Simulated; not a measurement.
# WF (doublet): PBE, revPBE, r2SCAN, PBE0, B3LYP, wB97M-V, B2PLYP over vertical spin and charge gaps, def2-SVP

Aim: run WF (doublet) with these functionals over vertical spin and charge gaps, and hold them against the top wave-function level at the same points.

Method: def2-SVP, all electrons in the functionals, frozen cores in the correlation of double hybrids and RPA; program: unnamed code, Gaussian basis.

The runs, in order: PBE, revPBE, r2SCAN, PBE0, B3LYP, wB97M-V, B2PLYP, at charge 0, doublet; charge 0, quartet; charge 1, singlet; charge 1, triplet (not every functional at every point).

18 further runs of the same task are left out: 6 for a known fault of the program, 5 that didn't finish, 7 set aside as unsound or not needed.

### Step 1. The system

The geometry is a PBE0/def2-TZVP stationary point (not a proven minimum). No spin-orbit coupling is included. Elements past krypton take def2 core potentials.

2 atoms, charge 0, spin multiplicity 2.

Atoms are counted from 1 here; the program's logs count them from 0.

Bond lengths: W1–F2 1.828 Å.

No dispersion term is added; wB97M-V holds VV10 nonlocal correlation. B3LYP takes the VWN-RPA correlation.

The geometry shown and the zero of energy belong to the point charge 0, doublet. The yardstick, UCCSD(T), and other wave-function levels (R restricted, U unrestricted, valence and pair active spaces) come from earlier runs.

### Step 2. PBE, charge 0, doublet

in.yaml reads:

```yaml
crystal:
  periodic: [false, false, false]
  atoms:
    - {symbol: W, position_ang: [0.000000, 0.000000, 0.000000]}
    - {symbol: F, position_ang: [0.000000, 0.000000, 1.827922]}
basis:
  gaussian: {orbitals: def2-SVP}
magnetization: {spin_polarized: true, initial_magnetization: 1}
hamiltonian: {xc: {name: PBE}}
output: {orbitals: {seedname: orbitals}}
```

Run with:

```console
$ dft run in.yaml --threads 1 --pin off --events-out ev --progress --plain --max-ram 2393MiB
```

Standard output (excerpt; [...] marks lines left out):

```text
Functional definition: PBE
  name "PBE"
  cite "Perdew, Burke & Ernzerhof, Phys. Rev. Lett. 77, 3865 (1996) doi:10.1103/PhysRevLett.77.3865"
  parent pbe
[...]
455 factors; their error is unknown
[...]
mean field -4535.30691919 eV, -166.6694551387 hartree, gradient 1.2e-5 eV, S^2 2.187802; 5 other end points of the search recorded, 0 dependent functions left out
reference -4535.30695461 eV, -166.6694564404 hartree; 12, 11 occupied and 34, 35 virtual orbitals, 455 factors
Total energy: -4535.30695461 eV, -166.6694564404 hartree
```

Run time: 16 s. Hardware: 1 thread of Arm Neoverse V2, shared host.

From the report: ⟨S²⟩ of the determinant 2.188 (pure doublet: 0.75). The determinant is far from a pure spin state, so its energy mixes those of several spin states (harmless only where they are near-degenerate, as at dissociation).

### Step 3. PBE, charge 0, quartet

Edit in.yaml of step 2 so:

```diff
@@ -7,3 +7,3 @@
   gaussian: {orbitals: def2-SVP}
-magnetization: {spin_polarized: true, initial_magnetization: 1}
+magnetization: {spin_polarized: true, initial_magnetization: 3}
 hamiltonian: {xc: {name: PBE}}
```

Same command.

Standard output (excerpt; [...] marks lines left out):

```text
Functional definition: PBE
  name "PBE"
  cite "Perdew, Burke & Ernzerhof, Phys. Rev. Lett. 77, 3865 (1996) doi:10.1103/PhysRevLett.77.3865"
  parent pbe
[...]
455 factors; their error is unknown
[...]
mean field -4535.80942410 eV, -166.6879218537 hartree, gradient 1.7e-5 eV, S^2 4.070909; 19 other end points of the search recorded, 0 dependent functions left out
reference -4535.80945928 eV, -166.6879231465 hartree; 13, 10 occupied and 33, 36 virtual orbitals, 455 factors
Total energy: -4535.80945928 eV, -166.6879231465 hartree
```

It took 14 s on 1 thread of Arm Neoverse V2, shared host.

From the report: ⟨S²⟩ of the determinant 4.071 (pure quartet: 3.75).

From charge 0, doublet: -48.5 kJ/mol.

### Step 4. PBE, charge 1, singlet

Edit in.yaml of step 3 so:

```diff
@@ -7,3 +7,4 @@
   gaussian: {orbitals: def2-SVP}
-magnetization: {spin_polarized: true, initial_magnetization: 3}
+total_charge: 1
+magnetization: {spin_polarized: true, initial_magnetization: 0}
 hamiltonian: {xc: {name: PBE}}
```

Same command.

Standard output (excerpt; [...] marks lines left out):

```text
Functional definition: PBE
  name "PBE"
  cite "Perdew, Burke & Ernzerhof, Phys. Rev. Lett. 77, 3865 (1996) doi:10.1103/PhysRevLett.77.3865"
  parent pbe
[...]
455 factors; their error is unknown
[...]
mean field -4527.08092032 eV, -166.3671552560 hartree, gradient 9.6e-6 eV, S^2 1.902746; 10 other end points of the search recorded, 0 dependent functions left out
reference -4527.08096285 eV, -166.3671568190 hartree; 11, 11 occupied and 35, 35 virtual orbitals, 455 factors
Total energy: -4527.08096285 eV, -166.3671568190 hartree
```

Wall time 22 s (1 thread of Arm Neoverse V2, shared host).

From the report: ⟨S²⟩ of the determinant 1.903 (pure singlet: 0.00). The determinant is far from a pure spin state, so its energy mixes those of several spin states (harmless only where they are near-degenerate, as at dissociation).

From charge 0, doublet: +793.7 kJ/mol.

### Step 5. PBE, charge 1, triplet

Edit in.yaml of step 4 so:

```diff
@@ -8,3 +8,3 @@
 total_charge: 1
-magnetization: {spin_polarized: true, initial_magnetization: 0}
+magnetization: {spin_polarized: true, initial_magnetization: 2}
 hamiltonian: {xc: {name: PBE}}
```

Launched as before.

Standard output (excerpt; [...] marks lines left out):

```text
Functional definition: PBE
  name "PBE"
  cite "Perdew, Burke & Ernzerhof, Phys. Rev. Lett. 77, 3865 (1996) doi:10.1103/PhysRevLett.77.3865"
  parent pbe
[...]
455 factors; their error is unknown
[...]
mean field -4527.42414876 eV, -166.3797686686 hartree, gradient 3.9e-6 eV, S^2 2.963774; 16 other end points of the search recorded, 0 dependent functions left out
reference -4527.42419172 eV, -166.3797702474 hartree; 12, 10 occupied and 34, 36 virtual orbitals, 455 factors
Total energy: -4527.42419172 eV, -166.3797702474 hartree
```

It took 14 s on 1 thread of Arm Neoverse V2, shared host.

From the report: ⟨S²⟩ of the determinant 2.964 (pure triplet: 2.00). The determinant is far from a pure spin state, so its energy mixes those of several spin states (harmless only where they are near-degenerate, as at dissociation).

From charge 0, doublet: +760.6 kJ/mol.

### Step 6. revPBE, charge 0, doublet

in.yaml reads:

```yaml
crystal:
  periodic: [false, false, false]
  atoms:
    - {symbol: W, position_ang: [0.000000, 0.000000, 0.000000]}
    - {symbol: F, position_ang: [0.000000, 0.000000, 1.827922]}
basis:
  gaussian: {orbitals: def2-SVP}
magnetization: {spin_polarized: true, initial_magnetization: 1}
hamiltonian: {xc: {name: revPBE}}
```

Same command.

Standard output (excerpt; [...] marks lines left out):

```text
Functional definition: revPBE
  name "revPBE"
  cite "Zhang & Yang, Phys. Rev. Lett. 80, 890 (1998) doi:10.1103/PhysRevLett.80.890"
  cite "Perdew, Burke & Ernzerhof, Phys. Rev. Lett. 77, 3865 (1996) doi:10.1103/PhysRevLett.77.3865"
[...]
455 factors; their error is unknown
[...]
mean field -4537.96952614 eV, -166.7673041393 hartree, gradient 5.1e-6 eV, S^2 2.246722; 2 other end points of the search recorded, 0 dependent functions left out
reference -4537.96957039 eV, -166.7673057656 hartree; 12, 11 occupied and 34, 35 virtual orbitals, 455 factors
Total energy: -4537.96957039 eV, -166.7673057656 hartree
```

Run time: 13 s. Hardware: 1 thread of Arm Neoverse V2, shared host.

From the report: ⟨S²⟩ of the determinant 2.247 (pure doublet: 0.75). The determinant is far from a pure spin state, so its energy mixes those of several spin states (harmless only where they are near-degenerate, as at dissociation).

### Step 7. revPBE, charge 1, triplet

Edit in.yaml of step 6 so:

```diff
@@ -7,3 +7,4 @@
   gaussian: {orbitals: def2-SVP}
-magnetization: {spin_polarized: true, initial_magnetization: 1}
+total_charge: 1
+magnetization: {spin_polarized: true, initial_magnetization: 2}
 hamiltonian: {xc: {name: revPBE}}
```

The command is unchanged.

Standard output (excerpt; [...] marks lines left out):

```text
Functional definition: revPBE
  name "revPBE"
  cite "Zhang & Yang, Phys. Rev. Lett. 80, 890 (1998) doi:10.1103/PhysRevLett.80.890"
  cite "Perdew, Burke & Ernzerhof, Phys. Rev. Lett. 77, 3865 (1996) doi:10.1103/PhysRevLett.77.3865"
[...]
455 factors; their error is unknown
[...]
mean field -4530.19479253 eV, -166.4815879490 hartree, gradient 7.1e-6 eV, S^2 2.971943; 14 other end points of the search recorded, 0 dependent functions left out
reference -4530.19484591 eV, -166.4815899107 hartree; 12, 10 occupied and 34, 36 virtual orbitals, 455 factors
Total energy: -4530.19484591 eV, -166.4815899107 hartree
```

Wall time 14 s (1 thread of Arm Neoverse V2, shared host).

From the report: ⟨S²⟩ of the determinant 2.972 (pure triplet: 2.00). The determinant is far from a pure spin state, so its energy mixes those of several spin states (harmless only where they are near-degenerate, as at dissociation).

From charge 0, doublet: +750.1 kJ/mol.

### Step 8. r2SCAN, charge 0, doublet

in.yaml reads:

```yaml
crystal:
  periodic: [false, false, false]
  atoms:
    - {symbol: W, position_ang: [0.000000, 0.000000, 0.000000]}
    - {symbol: F, position_ang: [0.000000, 0.000000, 1.827922]}
basis:
  gaussian: {orbitals: def2-SVP}
magnetization: {spin_polarized: true, initial_magnetization: 1}
hamiltonian: {xc: {name: r2SCAN}}
```

Same command.

Standard output (excerpt; [...] marks lines left out):

```text
Functional definition: r2SCAN
  name "r2SCAN"
  cite "Furness, Kaplan, Ning, Perdew & Sun, J. Phys. Chem. Lett. 11, 8208 (2020) doi:10.1021/acs.jpclett.0c02405"
  cite "Furness, Kaplan, Ning, Perdew & Sun, J. Phys. Chem. Lett. 11, 9248 (2020) doi:10.1021/acs.jpclett.0c03077"
  parent r2scan
[...]
455 factors; their error is unknown
[...]
mean field -4536.76615619 eV, -166.7230811096 hartree, gradient 3.3e-6 eV, S^2 2.345572; 30 other end points of the search recorded, 0 dependent functions left out
reference -4536.76617877 eV, -166.7230819393 hartree; 12, 11 occupied and 34, 35 virtual orbitals, 455 factors
Total energy: -4536.76617877 eV, -166.7230819393 hartree
```

Wall time 53 s (1 thread of Arm Neoverse V2, shared host).

From the report: ⟨S²⟩ of the determinant 2.346 (pure doublet: 0.75). The determinant is far from a pure spin state, so its energy mixes those of several spin states (harmless only where they are near-degenerate, as at dissociation).

### Step 9. r2SCAN, charge 0, quartet

Edit in.yaml of step 8 so:

```diff
@@ -7,3 +7,3 @@
   gaussian: {orbitals: def2-SVP}
-magnetization: {spin_polarized: true, initial_magnetization: 1}
+magnetization: {spin_polarized: true, initial_magnetization: 3}
 hamiltonian: {xc: {name: r2SCAN}}
```

Same command.

Standard output (excerpt; [...] marks lines left out):

```text
Functional definition: r2SCAN
  name "r2SCAN"
  cite "Furness, Kaplan, Ning, Perdew & Sun, J. Phys. Chem. Lett. 11, 8208 (2020) doi:10.1021/acs.jpclett.0c02405"
  cite "Furness, Kaplan, Ning, Perdew & Sun, J. Phys. Chem. Lett. 11, 9248 (2020) doi:10.1021/acs.jpclett.0c03077"
  parent r2scan
[...]
455 factors; their error is unknown
[...]
mean field -4537.22177571 eV, -166.7398248178 hartree, gradient 4.3e-5 eV, S^2 4.379910; 17 other end points of the search recorded, 0 dependent functions left out
reference -4537.22179806 eV, -166.7398256392 hartree; 13, 10 occupied and 33, 36 virtual orbitals, 455 factors
Total energy: -4537.22179806 eV, -166.7398256392 hartree
```

Wall time 24 s (1 thread of Arm Neoverse V2, shared host).

From the report: ⟨S²⟩ of the determinant 4.380 (pure quartet: 3.75). The determinant is far from a pure spin state, so its energy mixes those of several spin states (harmless only where they are near-degenerate, as at dissociation).

From charge 0, doublet: -44.0 kJ/mol.

### Step 10. r2SCAN, charge 1, singlet

Edit in.yaml of step 9 so:

```diff
@@ -7,3 +7,4 @@
   gaussian: {orbitals: def2-SVP}
-magnetization: {spin_polarized: true, initial_magnetization: 3}
+total_charge: 1
+magnetization: {spin_polarized: true, initial_magnetization: 0}
 hamiltonian: {xc: {name: r2SCAN}}
```

The command is unchanged.

Standard output (excerpt; [...] marks lines left out):

```text
Functional definition: r2SCAN
  name "r2SCAN"
  cite "Furness, Kaplan, Ning, Perdew & Sun, J. Phys. Chem. Lett. 11, 8208 (2020) doi:10.1021/acs.jpclett.0c02405"
  cite "Furness, Kaplan, Ning, Perdew & Sun, J. Phys. Chem. Lett. 11, 9248 (2020) doi:10.1021/acs.jpclett.0c03077"
  parent r2scan
[...]
455 factors; their error is unknown
[...]
mean field -4528.54543716 eV, -166.4209752571 hartree, gradient 3.9e-6 eV, S^2 1.944282; 11 other end points of the search recorded, 0 dependent functions left out
reference -4528.54546135 eV, -166.4209761462 hartree; 11, 11 occupied and 35, 35 virtual orbitals, 455 factors
Total energy: -4528.54546135 eV, -166.4209761462 hartree
```

Run time: 45 s. Hardware: 1 thread of Arm Neoverse V2, shared host.

From the report: ⟨S²⟩ of the determinant 1.944 (pure singlet: 0.00). The determinant is far from a pure spin state, so its energy mixes those of several spin states (harmless only where they are near-degenerate, as at dissociation).

From charge 0, doublet: +793.2 kJ/mol.

### Step 11. r2SCAN, charge 1, triplet

Edit in.yaml of step 10 so:

```diff
@@ -8,3 +8,3 @@
 total_charge: 1
-magnetization: {spin_polarized: true, initial_magnetization: 0}
+magnetization: {spin_polarized: true, initial_magnetization: 2}
 hamiltonian: {xc: {name: r2SCAN}}
```

Launched as before.

Standard output (excerpt; [...] marks lines left out):

```text
Functional definition: r2SCAN
  name "r2SCAN"
  cite "Furness, Kaplan, Ning, Perdew & Sun, J. Phys. Chem. Lett. 11, 8208 (2020) doi:10.1021/acs.jpclett.0c02405"
  cite "Furness, Kaplan, Ning, Perdew & Sun, J. Phys. Chem. Lett. 11, 9248 (2020) doi:10.1021/acs.jpclett.0c03077"
  parent r2scan
[...]
455 factors; their error is unknown
[...]
mean field -4528.93126949 eV, -166.4351543338 hartree, gradient 7.6e-6 eV, S^2 2.981203; 24 other end points of the search recorded, 0 dependent functions left out
reference -4528.93129485 eV, -166.4351552657 hartree; 12, 10 occupied and 34, 36 virtual orbitals, 455 factors
Total energy: -4528.93129485 eV, -166.4351552657 hartree
```

It took 43 s on 1 thread of Arm Neoverse V2, shared host.

From the report: ⟨S²⟩ of the determinant 2.981 (pure triplet: 2.00). The determinant is far from a pure spin state, so its energy mixes those of several spin states (harmless only where they are near-degenerate, as at dissociation).

From charge 0, doublet: +756.0 kJ/mol.

### Step 12. PBE0, charge 0, doublet

in.yaml reads:

```yaml
crystal:
  periodic: [false, false, false]
  atoms:
    - {symbol: W, position_ang: [0.000000, 0.000000, 0.000000]}
    - {symbol: F, position_ang: [0.000000, 0.000000, 1.827922]}
basis:
  gaussian: {orbitals: def2-SVP}
magnetization: {spin_polarized: true, initial_magnetization: 1}
hamiltonian: {xc: {name: PBE0}}
output: {orbitals: {seedname: orbitals}}
```

Launched as before.

Standard output (excerpt; [...] marks lines left out):

```text
Functional definition: PBE0
  name "PBE0"
  cite "Adamo & Barone, J. Chem. Phys. 110, 6158 (1999) doi:10.1063/1.478522"
  cite "Perdew, Burke & Ernzerhof, Phys. Rev. Lett. 77, 3865 (1996) doi:10.1103/PhysRevLett.77.3865"
  parent pbe
[...]
443 factors; integrals over basis functions are off by at most 1.0e-3 eV
[...]
mean field -4533.87472026 eV, -166.6168227989 hartree, gradient 1.5e-5 eV, S^2 2.257366; 11 other end points of the search recorded, 0 dependent functions left out
reference -4533.87474737 eV, -166.6168237951 hartree; 12, 11 occupied and 34, 35 virtual orbitals, 443 factors
Total energy: -4533.87474737 eV, -166.6168237951 hartree
```

Run time: 6.5 s. Hardware: 1 thread of Arm Neoverse V2, shared host.

From the report: ⟨S²⟩ of the determinant 2.257 (pure doublet: 0.75). The determinant is far from a pure spin state, so its energy mixes those of several spin states (harmless only where they are near-degenerate, as at dissociation).

Orbitals, density, ELF and potential are computed afterwards from the orbital file.

Frontier orbitals at PBE0/def2-SVP (alpha spin), with the share of their density that lies nearest to each atom:

```tsv
orbital	energy (eV)	lies on
HOMO	-6.13	W1 92 %; F2 8 %
LUMO	-2.57	W1 91 %; F2 9 %
```

ELF in a plane through or near 2 of the atoms.

Ten even steps from ' ' (0.00) to '@' (0.85):
```
          ....::::::::......                            
        ..::--========----::..                          
    ....--==++++****++++==--::                          
    ..::--++++********++++--..                          
    ..::--==++++**++++++==--..                          
    ..::::--======++====--::......::--::..              
    ......::::--==++++==--::..--==****++--::            
            ..::++%%%%##**::::**%%@@@@%%++==..          
            ::==%%%%%%@@%%====%%@@@@@@@@##++::          
            ::++@@++  **@@++++@@##--##@@##**::          
            --**@@++  **%%++++@@##::##@@%%**::          
            ::==%%%%%%@@%%====%%@@@@@@@@##++::          
    ........::--**##%%##**::::**%%@@@@%%++==..          
  ..::::::------==++++==--....--==****++--::            
  ..----==++++++++++====--::......::--::..              
  ..--==++**********++++==::..                          
  ..::--++**********++++==--..                          
    ..::==++********++++==--..                          
      ..::--==++++++==----::..                          
          ..::::::::::....                              
```
The map spans 7.0 Å across and 5.2 Å up, centred on the molecule. Atoms in the plane (x, y in Å): W1 (-0.9, 0.0), F2 (0.9, 0.0).

log10 of the density (e/Å³) in the same plane.

Ten even steps from '0' (-4.0) to '9' (1.3):
```
1112223333333222211000000000
1122233334433332221100000000
1222334444444433322110000000
2233344455555444433221000000
2233445555555544444322100000
2233445566666555555443210000
2333455667777666666554320000
2333456678887767777655421000
2333456788888778898766431100
2333457788688878999866532100
2333457788588878999866532100
2334456788888778898766431100
2334456678887767777655421000
2334456667777666666554320000
2333455566666555555443210000
2233445555555544444322100000
2233344555555444433221100000
1223334444444433322110000000
1222333334433332221100000000
1122223333333222211000000000
```
The map spans 7.0 Å across and 5.2 Å up, centred on the molecule. Atoms in the plane (x, y in Å): W1 (-0.9, 0.0), F2 (0.9, 0.0).

On the surface of density 0.002 e/bohr³ the electrostatic potential runs from -0.94 V near F2 to 3.93 V near W1.

The spin density lies nearest to W1 97 %.

### Step 13. PBE0, charge 0, quartet

Edit in.yaml of step 12 so:

```diff
@@ -7,3 +7,3 @@
   gaussian: {orbitals: def2-SVP}
-magnetization: {spin_polarized: true, initial_magnetization: 1}
+magnetization: {spin_polarized: true, initial_magnetization: 3}
 hamiltonian: {xc: {name: PBE0}}
```

Launched as before.

Standard output (excerpt; [...] marks lines left out):

```text
Functional definition: PBE0
  name "PBE0"
  cite "Adamo & Barone, J. Chem. Phys. 110, 6158 (1999) doi:10.1063/1.478522"
  cite "Perdew, Burke & Ernzerhof, Phys. Rev. Lett. 77, 3865 (1996) doi:10.1103/PhysRevLett.77.3865"
  parent pbe
[...]
443 factors; integrals over basis functions are off by at most 1.0e-3 eV
[...]
mean field -4534.42944912 eV, -166.6372087086 hartree, gradient 1.6e-5 eV, S^2 4.147885; 11 other end points of the search recorded, 0 dependent functions left out
reference -4534.42947616 eV, -166.6372097023 hartree; 13, 10 occupied and 33, 36 virtual orbitals, 443 factors
Total energy: -4534.42947616 eV, -166.6372097023 hartree
```

It took 5.5 s on 1 thread of Arm Neoverse V2, shared host.

From the report: ⟨S²⟩ of the determinant 4.148 (pure quartet: 3.75).

From charge 0, doublet: -53.5 kJ/mol.

### Step 14. PBE0, charge 1, singlet

Edit in.yaml of step 13 so:

```diff
@@ -7,3 +7,4 @@
   gaussian: {orbitals: def2-SVP}
-magnetization: {spin_polarized: true, initial_magnetization: 3}
+total_charge: 1
+magnetization: {spin_polarized: true, initial_magnetization: 0}
 hamiltonian: {xc: {name: PBE0}}
```

Same command.

Standard output (excerpt; [...] marks lines left out):

```text
Functional definition: PBE0
  name "PBE0"
  cite "Adamo & Barone, J. Chem. Phys. 110, 6158 (1999) doi:10.1063/1.478522"
  cite "Perdew, Burke & Ernzerhof, Phys. Rev. Lett. 77, 3865 (1996) doi:10.1103/PhysRevLett.77.3865"
  parent pbe
[...]
443 factors; integrals over basis functions are off by at most 1.0e-3 eV
[...]
mean field -4525.67258757 eV, -166.3153999821 hartree, gradient 9.0e-6 eV, S^2 1.936635; 20 other end points of the search recorded, 0 dependent functions left out
reference -4525.67262011 eV, -166.3154011778 hartree; 11, 11 occupied and 35, 35 virtual orbitals, 443 factors
Total energy: -4525.67262011 eV, -166.3154011778 hartree
```

Run time: 18 s. Hardware: 1 thread of Arm Neoverse V2, shared host.

From the report: ⟨S²⟩ of the determinant 1.937 (pure singlet: 0.00). The determinant is far from a pure spin state, so its energy mixes those of several spin states (harmless only where they are near-degenerate, as at dissociation).

From charge 0, doublet: +791.4 kJ/mol.

### Step 15. PBE0, charge 1, triplet

Edit in.yaml of step 14 so:

```diff
@@ -8,3 +8,3 @@
 total_charge: 1
-magnetization: {spin_polarized: true, initial_magnetization: 0}
+magnetization: {spin_polarized: true, initial_magnetization: 2}
 hamiltonian: {xc: {name: PBE0}}
```

The command is unchanged.

Standard output (excerpt; [...] marks lines left out):

```text
Functional definition: PBE0
  name "PBE0"
  cite "Adamo & Barone, J. Chem. Phys. 110, 6158 (1999) doi:10.1063/1.478522"
  cite "Perdew, Burke & Ernzerhof, Phys. Rev. Lett. 77, 3865 (1996) doi:10.1103/PhysRevLett.77.3865"
  parent pbe
[...]
443 factors; integrals over basis functions are off by at most 1.0e-3 eV
[...]
mean field -4526.04925352 eV, -166.3292422005 hartree, gradient 1.9e-6 eV, S^2 2.984516; 21 other end points of the search recorded, 0 dependent functions left out
reference -4526.04928639 eV, -166.3292434083 hartree; 12, 10 occupied and 34, 36 virtual orbitals, 443 factors
Total energy: -4526.04928639 eV, -166.3292434083 hartree
```

Run time: 20 s. Hardware: 1 thread of Arm Neoverse V2, shared host.

From the report: ⟨S²⟩ of the determinant 2.985 (pure triplet: 2.00). The determinant is far from a pure spin state, so its energy mixes those of several spin states (harmless only where they are near-degenerate, as at dissociation).

From charge 0, doublet: +755.0 kJ/mol.

[end of part 1 of 2]
